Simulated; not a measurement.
# ZrSiH3 (quartet): one geometry, many settings, part 2 of 2

Gaussian basis; the settings change from run to run. Earlier steps stand in the parts before.

## Step 5: CCSD(T) on ROHF/def2-mTZVP

in.yaml

```yaml
crystal:
  periodic: [false, false, false]
  atoms:
    - {symbol: Zr, position_ang: [0.000000, 0.000275, 0.719937]}
    - {symbol: Si, position_ang: [0.000000, 0.000386, -2.065923]}
    - {symbol: H, position_ang: [0.000029, -1.430191, -2.491203]}
    - {symbol: H, position_ang: [1.227362, 0.697273, -2.550771]}
    - {symbol: H, position_ang: [-1.227389, 0.697224, -2.550771]}
basis:
  gaussian: {orbitals: def2-mTZVP}
magnetization: {spin_polarized: false, initial_magnetization: 3}
correlation: {method: ccsd_t, electrons: outside_noble_gas}
```

Command:

```sh
$ dft run in.yaml --threads 1 --pin off --events-out ev --progress --plain --max-ram 2393MiB
```

Output:

```text
Functional definition: HF
  name "HF"
  cite "Fock, Z. Phys. 61, 126 (1930) doi:10.1007/BF01340294"
  parent pbe
  exchange = exact_x
  correlation = 0
681 factors; integrals over basis functions are off by at most 7.1e-4 eV
mean field evaluation 1: about -9169.4670 eV, gradient 1.6e1 eV
mean field evaluation 2: about -9169.4758 eV, gradient 1.6e1 eV
mean field evaluation 4: about -9172.6243 eV, gradient 3.4e0 eV
mean field evaluation 8: about -9173.1071 eV, gradient 7.6e-1 eV
mean field evaluation 16: about -9173.3001 eV, gradient 8.8e-3 eV
mean field evaluation 32: about -9173.2793 eV, gradient 3.2e-1 eV
mean field evaluation 64: about -9173.2472 eV, gradient 3.2e-3 eV
mean field evaluation 96: about -9173.2777 eV, gradient 1.4e0 eV
mean field evaluation 128: about -9173.3000 eV, gradient 7.2e-2 eV
mean field evaluation 160: about -9173.2893 eV, gradient 1.7e-1 eV
mean field evaluation 192: about -9173.2805 eV, gradient 3.9e-1 eV
mean field evaluation 224: about -9173.1361 eV, gradient 8.2e-4 eV
mean field evaluation 256: about -9173.1939 eV, gradient 6.7e-1 eV
mean field evaluation 288: about -9172.3952 eV, gradient 1.5e1 eV
mean field evaluation 320: about -9173.1360 eV, gradient 4.2e-2 eV
mean field evaluation 352: about -9173.1947 eV, gradient 5.9e-4 eV
mean field evaluation 384: about -9172.7855 eV, gradient 4.8e-4 eV
mean field evaluation 416: about -9172.7813 eV, gradient 2.5e-3 eV
mean field evaluation 448: about -9172.8310 eV, gradient 5.0e-1 eV
mean field evaluation 480: about -9172.4431 eV, gradient 1.6e0 eV
mean field evaluation 512: about -9171.3546 eV, gradient 3.8e0 eV
mean field evaluation 544: about -9172.3108 eV, gradient 1.5e0 eV
mean field evaluation 576: about -9170.7937 eV, gradient 1.3e-2 eV
mean field evaluation 608: about -9170.4532 eV, gradient 1.3e0 eV
mean field evaluation 640: about -9173.2472 eV, gradient 2.4e-3 eV
mean field evaluation 672: about -9173.1361 eV, gradient 3.0e-2 eV
mean field evaluation 704: about -9172.9673 eV, gradient 2.6e0 eV
mean field evaluation 736: about -9172.7513 eV, gradient 1.5e-1 eV
mean field evaluation 768: about -9171.5077 eV, gradient 5.9e0 eV
mean field evaluation 800: about -9172.2766 eV, gradient 6.9e-1 eV
mean field evaluation 832: about -9171.6518 eV, gradient 9.2e0 eV
mean field evaluation 864: about -9171.5647 eV, gradient 4.6e0 eV
mean field evaluation 896: about -9172.3652 eV, gradient 1.6e0 eV
mean field evaluation 928: about -9170.2449 eV, gradient 1.8e-1 eV
mean field evaluation 960: about -9170.2153 eV, gradient 2.6e-3 eV
mean field evaluation 992: about -9170.2530 eV, gradient 1.6e-1 eV
mean field evaluation 1024: about -9172.2195 eV, gradient 3.5e0 eV
mean field evaluation 1056: about -9173.1895 eV, gradient 3.7e-1 eV
mean field evaluation 1088: about -9173.1361 eV, gradient 1.9e-3 eV
mean field evaluation 1120: about -9172.7857 eV, gradient 7.8e-3 eV
mean field evaluation 1152: about -9172.7814 eV, gradient 6.3e-3 eV
mean field evaluation 1184: about -9171.0648 eV, gradient 8.0e0 eV
mean field evaluation 1216: about -9172.2773 eV, gradient 9.5e-1 eV
mean field evaluation 1248: about -9171.2856 eV, gradient 3.8e0 eV
mean field evaluation 1280: about -9171.3830 eV, gradient 2.0e0 eV
mean field evaluation 1312: about -9172.2784 eV, gradient 7.4e-4 eV
mean field -9173.30011428 eV, -337.1125613135 hartree, gradient 1.3e-6 eV, S^2 3.750000; 36 other end points of the search recorded, 0 dependent functions left out
mean field evaluation 1344: about -9173.3506 eV, gradient 3.9e-3 eV
mean field evaluation 1376: about -9172.5071 eV, gradient 1.8e0 eV
mean field evaluation 1408: about -9173.3334 eV, gradient 2.8e-1 eV
mean field evaluation 1440: about -9173.2448 eV, gradient 6.7e-2 eV
mean field evaluation 1472: about -9171.6366 eV, gradient 2.4e0 eV
mean field evaluation 1504: about -9173.2066 eV, gradient 1.5e0 eV
determinant -9173.30011428 eV, -337.1125613135 hartree, with singles and doubles -9176.94730191 eV, -337.2465929870 hartree
determinant -9173.24722927 eV, -337.1106178252 hartree, with singles and doubles -9176.88271444 eV, -337.2442194412 hartree
determinant -9173.19579427 eV, -337.1087276239 hartree, with singles and doubles -9176.85232442 eV, -337.2431026285 hartree
determinant -9173.19472178 eV, -337.1086882107 hartree, with singles and doubles -9176.85090966 eV, -337.2430506370 hartree
determinant -9173.13612519 eV, -337.1065348257 hartree, with singles and doubles -9176.85012943 eV, -337.2430219642 hartree
determinant -9173.13098455 eV, -337.1063459107 hartree, with singles and doubles -9176.84483884 eV, -337.2428275384 hartree
determinant -9172.78549837 eV, -337.0936495277 hartree, with singles and doubles -9176.54976269 eV, -337.2319836901 hartree
determinant -9172.78132291 eV, -337.0934960823 hartree, with singles and doubles -9176.54670059 eV, -337.2318711600 hartree
determinant -9172.74442747 eV, -337.0921402002 hartree, with singles and doubles -9176.36158350 eV, -337.2250682325 hartree
determinant -9172.74360665 eV, -337.0921100353 hartree, with singles and doubles -9176.36255861 eV, -337.2251040670 hartree
determinant -9172.74245115 eV, -337.0920675716 hartree, with singles and doubles -9176.38550748 eV, -337.2259474223 hartree
determinant -9172.27838383 eV, -337.0750134122 hartree, with singles and doubles -9176.01575291 eV, -337.2123591925 hartree
determinant -9172.27765675 eV, -337.0749866926 hartree, with singles and doubles -9176.01445682 eV, -337.2123115621 hartree
determinant -9171.93381680 eV, -337.0623508072 hartree, with singles and doubles -9175.71181374 eV, -337.2011896339 hartree
determinant -9170.79368819 eV, -337.0204518536 hartree, with singles and doubles -9174.62493231 eV, -337.1612474783 hartree
determinant -9170.52604992 eV, -337.0106163287 hartree, with singles and doubles -9174.70157623 eV, -337.1640640903 hartree
determinant -9170.25160733 eV, -337.0005307496 hartree, with singles and doubles -9174.41934016 eV, -337.1536921062 hartree
determinant -9170.24507884 eV, -337.0002908321 hartree, with singles and doubles -9174.41178812 eV, -337.1534145737 hartree
determinant -9170.21530957 eV, -336.9991968314 hartree, with singles and doubles -9174.42171913 eV, -337.1537795317 hartree
determinant -9170.20363094 eV, -336.9987676499 hartree, with singles and doubles -9174.40688226 eV, -337.1532342867 hartree
determinant -9173.30011428 eV, -337.1125613135 hartree, with singles and doubles -9176.96575862 eV, -337.2472712584 hartree
determinant -9173.24722927 eV, -337.1106178252 hartree, with singles and doubles -9176.90175961 eV, -337.2449193382 hartree
determinant -9173.19579427 eV, -337.1087276239 hartree, with singles and doubles -9176.91508830 eV, -337.2454091584 hartree
determinant -9173.19472178 eV, -337.1086882107 hartree, with singles and doubles -9176.88854034 eV, -337.2444335391 hartree
determinant -9173.13612519 eV, -337.1065348257 hartree, with singles and doubles -9176.88900030 eV, -337.2444504423 hartree
determinant -9173.13098455 eV, -337.1063459107 hartree, with singles and doubles -9176.92741009 eV, -337.2458619760 hartree
determinant -9172.78549837 eV, -337.0936495277 hartree, with singles and doubles -9176.63777496 eV, -337.2352180812 hartree
determinant -9172.78132291 eV, -337.0934960823 hartree, with singles and doubles -9176.63529928 eV, -337.2351271017 hartree
9 core orbitals not correlated: weight in the atoms' cores, before any rotation towards them, 0.999 or more for the frozen orbitals, at most 0.000 for the correlated occupied ones
reference -9173.30011428 eV, -337.1125613135 hartree; 7, 4 occupied and 48, 51 virtual orbitals, 681 factors
second order -2.83403050 eV of doubles, -0.00595643 eV of singles
cycle   1  -3.66564331 eV  change    1.0e-6 eV  update   8.8e-6
cycle   2  -3.66564144 eV  change    1.9e-6 eV  update   8.5e-6
cycle   3  -3.66563947 eV  change    2.0e-6 eV  update   7.8e-6
perturbative correction -0.12470548 eV, -0.0045828417 hartree
Total energy: -9177.09045923 eV, -337.2518539212 hartree
```

It took 1.7 min on 1 thread of Arm Neoverse V2, shared host; peak memory 0.25 GiB.

From the report: correlation -3.7903 eV; T1 0.031; largest double amplitude 0.07.

## Step 6: CCSD(T) on ROHF/def2-SVP

Edit in.yaml of step 5 so:

```diff
@@ -9,4 +9,6 @@
 basis:
-  gaussian: {orbitals: def2-mTZVP}
+  gaussian: {orbitals: def2-SVP, point_charges: [{charge: 1.00, position_ang: [4.042, 0.582, 0.011]}]}
 magnetization: {spin_polarized: false, initial_magnetization: 3}
 correlation: {method: ccsd_t, electrons: outside_noble_gas}
+accuracy: high
+scf: {lower_state_search: light}
```

Same command.

Output:

```text
Functional definition: HF
  name "HF"
  cite "Fock, Z. Phys. 61, 126 (1930) doi:10.1007/BF01340294"
  parent pbe
  exchange = exact_x
  correlation = 0
1345 factors; integrals over basis functions are off by at most 4.0e-9 eV
mean field evaluation 1: about -9166.9157 eV, gradient 1.6e1 eV
mean field evaluation 2: about -9167.0954 eV, gradient 1.6e1 eV
mean field evaluation 4: about -9170.2220 eV, gradient 3.6e0 eV
mean field evaluation 8: about -9170.7500 eV, gradient 1.3e0 eV
mean field evaluation 16: about -9171.0874 eV, gradient 3.2e-1 eV
mean field evaluation 32: about -9171.1159 eV, gradient 2.1e-8 eV
mean field evaluation 64: about -9171.1021 eV, gradient 3.9e-1 eV
mean field evaluation 96: about -9169.5768 eV, gradient 9.3e0 eV
mean field evaluation 128: about -9171.1158 eV, gradient 3.9e-2 eV
mean field evaluation 160: about -9171.0719 eV, gradient 9.5e-1 eV
mean field evaluation 192: about -9171.0481 eV, gradient 2.7e-1 eV
mean field evaluation 224: about -9171.1151 eV, gradient 5.3e-1 eV
mean field evaluation 256: about -9170.7564 eV, gradient 2.5e0 eV
mean field evaluation 288: about -9170.8622 eV, gradient 1.7e0 eV
mean field evaluation 320: about -9171.1158 eV, gradient 5.5e-2 eV
mean field evaluation 352: about -9168.4351 eV, gradient 7.9e0 eV
mean field evaluation 384: about -9171.0400 eV, gradient 4.1e-1 eV
mean field evaluation 416: about -9171.0516 eV, gradient 2.8e-2 eV
mean field evaluation 448: about -9170.9537 eV, gradient 1.1e0 eV
mean field evaluation 480: about -9170.6207 eV, gradient 6.4e-1 eV
mean field evaluation 512: about -9170.4198 eV, gradient 5.5e-3 eV
mean field evaluation 544: about -9169.7539 eV, gradient 1.7e0 eV
mean field evaluation 576: about -9170.2482 eV, gradient 1.4e-2 eV
mean field evaluation 608: about -9169.6292 eV, gradient 4.5e0 eV
mean field evaluation 640: about -9167.8621 eV, gradient 8.3e0 eV
mean field evaluation 672: about -9169.1817 eV, gradient 1.5e0 eV
mean field evaluation 704: about -9169.2321 eV, gradient 1.7e0 eV
mean field evaluation 736: about -9166.1217 eV, gradient 1.7e1 eV
mean field evaluation 768: about -9170.9666 eV, gradient 1.1e-1 eV
mean field evaluation 800: about -9171.0542 eV, gradient 2.4e-1 eV
mean field evaluation 832: about -9170.7396 eV, gradient 2.9e0 eV
mean field evaluation 864: about -9171.1154 eV, gradient 7.1e-2 eV
mean field evaluation 896: about -9171.0664 eV, gradient 2.0e-1 eV
mean field evaluation 928: about -9171.0643 eV, gradient 2.6e-4 eV
mean field -9171.11587875 eV, -337.0322921383 hartree, gradient 2.8e-8 eV, S^2 3.750000; 22 other end points of the search recorded, 0 dependent functions left out
mean field evaluation 960: about -9171.2119 eV, gradient 4.5e-1 eV
mean field evaluation 992: about -9171.2105 eV, gradient 1.2e0 eV
mean field evaluation 1024: about -9171.2184 eV, gradient 7.3e-2 eV
mean field evaluation 1056: about -9170.5911 eV, gradient 2.2e0 eV
mean field evaluation 1088: about -9170.5441 eV, gradient 1.5e0 eV
mean field evaluation 1120: about -9171.2242 eV, gradient 2.5e-2 eV
determinant -9171.11587875 eV, -337.0322921383 hartree, with singles and doubles -9175.90084589 eV, -337.2081364373 hartree
determinant -9171.06434744 eV, -337.0303983976 hartree, with singles and doubles -9175.83508935 eV, -337.2057199293 hartree
determinant -9171.05161505 eV, -337.0299304909 hartree, with singles and doubles -9175.83873616 eV, -337.2058539471 hartree
determinant -9170.95793926 eV, -337.0264879691 hartree, with singles and doubles -9175.78076069 eV, -337.2037233880 hartree
determinant -9170.50540352 eV, -337.0098575875 hartree, with singles and doubles -9175.41344415 eV, -337.1902247540 hartree
determinant -9170.41981720 eV, -337.0067123482 hartree, with singles and doubles -9175.36248018 eV, -337.1883518624 hartree
determinant -9170.24829856 eV, -337.0004091545 hartree, with singles and doubles -9174.90926204 eV, -337.1716964030 hartree
determinant -9168.81659271 eV, -336.9477949350 hartree, with singles and doubles -9173.89202478 eV, -337.1343136232 hartree
determinant -9168.60613104 eV, -336.9400606113 hartree, with singles and doubles -9173.68550435 eV, -337.1267241376 hartree
determinant -9171.11587875 eV, -337.0322921383 hartree, with singles and doubles -9175.90517238 eV, -337.2082954330 hartree
determinant -9171.06434744 eV, -337.0303983976 hartree, with singles and doubles -9175.84068883 eV, -337.2059257063 hartree
determinant -9171.05161505 eV, -337.0299304909 hartree, with singles and doubles -9175.83832346 eV, -337.2058387805 hartree
determinant -9170.95793926 eV, -337.0264879691 hartree, with singles and doubles -9175.82927424 eV, -337.2055062278 hartree
determinant -9170.50540352 eV, -337.0098575875 hartree, with singles and doubles -9175.43971602 eV, -337.1911902274 hartree
determinant -9170.41981720 eV, -337.0067123482 hartree, with singles and doubles -9175.39865286 eV, -337.1896811839 hartree
9 core orbitals not correlated: weight in the atoms' cores, before any rotation towards them, 0.999 or more for the frozen orbitals, at most 0.000 for the correlated occupied ones
reference -9171.11587875 eV, -337.0322921383 hartree; 7, 4 occupied and 48, 51 virtual orbitals, 1345 factors
second order -3.82163465 eV of doubles, -0.00760400 eV of singles
cycle   1  -4.78929428 eV  change   -6.5e-7 eV  update   8.9e-6
cycle   2  -4.78929484 eV  change   -5.6e-7 eV  update   8.6e-6
cycle   3  -4.78929546 eV  change   -6.2e-7 eV  update   8.1e-6
cycle   4  -4.78929408 eV  change    1.4e-6 eV  update   7.2e-6
cycle   5  -4.78929384 eV  change    2.4e-7 eV  update   6.6e-6
cycle   6  -4.78929589 eV  change   -2.1e-6 eV  update   6.2e-6
cycle   7  -4.78929563 eV  change    2.6e-7 eV  update   5.2e-6
cycle   8  -4.78929488 eV  change    7.5e-7 eV  update   5.0e-6
cycle   9  -4.78929415 eV  change    7.3e-7 eV  update   4.8e-6
cycle  10  -4.78929319 eV  change    9.6e-7 eV  update   4.6e-6
cycle  11  -4.78929356 eV  change   -3.7e-7 eV  update   4.3e-6
cycle  12  -4.78929303 eV  change    5.2e-7 eV  update   4.2e-6
cycle  13  -4.78929254 eV  change    4.9e-7 eV  update   3.8e-6
cycle  14  -4.78929241 eV  change    1.3e-7 eV  update   2.7e-6
cycle  15  -4.78929222 eV  change    1.9e-7 eV  update   2.4e-6
cycle  16  -4.78929246 eV  change   -2.3e-7 eV  update   2.2e-6
cycle  17  -4.78929273 eV  change   -2.8e-7 eV  update   2.1e-6
cycle  18  -4.78929276 eV  change   -2.6e-8 eV  update   1.8e-6
cycle  19  -4.78929239 eV  change    3.7e-7 eV  update   1.6e-6
cycle  20  -4.78929190 eV  change    4.9e-7 eV  update   1.5e-6
cycle  21  -4.78929187 eV  change    3.2e-8 eV  update   1.3e-6
cycle  22  -4.78929214 eV  change   -2.8e-7 eV  update   1.2e-6
cycle  23  -4.78929248 eV  change   -3.4e-7 eV  update   9.1e-7
cycle  24  -4.78929244 eV  change    3.9e-8 eV  update   7.1e-7
cycle  25  -4.78929235 eV  change    9.4e-8 eV  update   6.2e-7
cycle  26  -4.78929231 eV  change    4.0e-8 eV  update   5.4e-7
cycle  27  -4.78929237 eV  change   -6.1e-8 eV  update   4.6e-7
cycle  28  -4.78929244 eV  change   -6.9e-8 eV  update   3.9e-7
cycle  29  -4.78929241 eV  change    2.9e-8 eV  update   3.2e-7
cycle  30  -4.78929233 eV  change    8.5e-8 eV  update   2.5e-7
cycle  31  -4.78929226 eV  change    6.2e-8 eV  update   1.9e-7
cycle  32  -4.78929226 eV  change    1.5e-9 eV  update   1.5e-7
cycle  33  -4.78929233 eV  change   -6.4e-8 eV  update   1.2e-7
cycle  34  -4.78929239 eV  change   -6.3e-8 eV  update   8.4e-8
cycle  35  -4.78929240 eV  change   -1.6e-8 eV  update   6.0e-8
cycle  36  -4.78929240 eV  change  -4.4e-11 eV  update   5.2e-8
cycle  37  -4.78929239 eV  change    1.1e-8 eV  update   4.4e-8
cycle  38  -4.78929239 eV  change    8.2e-9 eV  update   3.4e-8
cycle  39  -4.78929238 eV  change    1.3e-9 eV  update   2.7e-8
cycle  40  -4.78929238 eV  change   7.1e-10 eV  update   2.3e-8
cycle  41  -4.78929238 eV  change    1.6e-9 eV  update   2.0e-8
cycle  42  -4.78929238 eV  change    3.0e-9 eV  update   1.8e-8
cycle  43  -4.78929238 eV  change    3.9e-9 eV  update   1.7e-8
cycle  44  -4.78929237 eV  change   7.2e-10 eV  update   1.5e-8
cycle  45  -4.78929238 eV  change   -2.5e-9 eV  update   1.2e-8
cycle  46  -4.78929238 eV  change   -2.6e-9 eV  update   1.0e-8
cycle  47  -4.78929238 eV  change   -2.3e-9 eV  update   8.5e-9
cycle  48  -4.78929238 eV  change  -9.1e-10 eV  update   7.5e-9
cycle  49  -4.78929238 eV  change  -4.1e-10 eV  update   6.7e-9
cycle  50  -4.78929238 eV  change  -2.1e-10 eV  update   5.8e-9
cycle  51  -4.78929238 eV  change  -5.8e-11 eV  update   4.9e-9
cycle  52  -4.78929238 eV  change  -2.8e-10 eV  update   4.1e-9
cycle  53  -4.78929238 eV  change  -2.4e-10 eV  update   3.3e-9
cycle  54  -4.78929238 eV  change  -1.7e-10 eV  update   2.8e-9
cycle  55  -4.78929238 eV  change  -7.7e-11 eV  update   2.5e-9
cycle  56  -4.78929238 eV  change  -4.6e-11 eV  update   2.3e-9
cycle  57  -4.78929238 eV  change   1.2e-10 eV  update   2.1e-9
cycle  58  -4.78929238 eV  change  -2.7e-11 eV  update   2.0e-9
cycle  59  -4.78929238 eV  change  -6.7e-11 eV  update   1.8e-9
cycle  60  -4.78929238 eV  change  -1.7e-10 eV  update   1.7e-9
cycle  61  -4.78929239 eV  change  -1.9e-10 eV  update   1.6e-9
cycle  62  -4.78929239 eV  change  -8.3e-11 eV  update   1.5e-9
cycle  63  -4.78929239 eV  change  -3.8e-11 eV  update   1.5e-9
cycle  64  -4.78929239 eV  change   6.4e-12 eV  update   1.4e-9
cycle  65  -4.78929239 eV  change  -2.3e-11 eV  update   1.3e-9
perturbative correction -0.14506345 eV, -0.0053309833 hartree
Total energy: -9176.05023458 eV, -337.2136263705 hartree
```

Wall time 3.8 min (1 thread of Arm Neoverse V2, shared host); peak memory 0.36 GiB.

From the report: correlation -4.9344 eV; T1 0.035; largest double amplitude 0.03.

## Step 7: The runs in one table

| level | correlated | functions | energy (eV) | time |
| --- | --- | --- | --- | --- |
| CCSD on UHF/def2-SVP | outside noble gas | 64 | -9175.4435 | 1.9 s |
| CCSD(T) on UHF/def2-SVP | outside noble gas | 64 | -9175.5805 | 7.5 s |
| CCSD on ROHF/def2-mTZVP | outside noble gas | 64 | -9176.9657 | 1.9 min |
| CCSD(T) on ROHF/def2-mTZVP | outside noble gas | 64 | -9177.0905 | 1.7 min |
| CCSD(T) on ROHF/def2-SVP (beside a point charge) | outside noble gas | 64 | -9176.0502 | 3.8 min |

## Step 8: Summary of results

What follows sums up all 2 parts.

```
quantity                                                      value
    runs                                                          5
quickest                                CCSD on UHF/def2-SVP, 1.9 s
 slowest  CCSD(T) on ROHF/def2-SVP (beside a point charge), 3.8 min
```

**Reading.** Total energies in different bases, with other cores or another treatment of relativity can't be set against each other. CCSD(T) on ROHF/def2-SVP (beside a point charge) took 118 times as long as CCSD on UHF/def2-SVP; the jobs differ in more than the method.
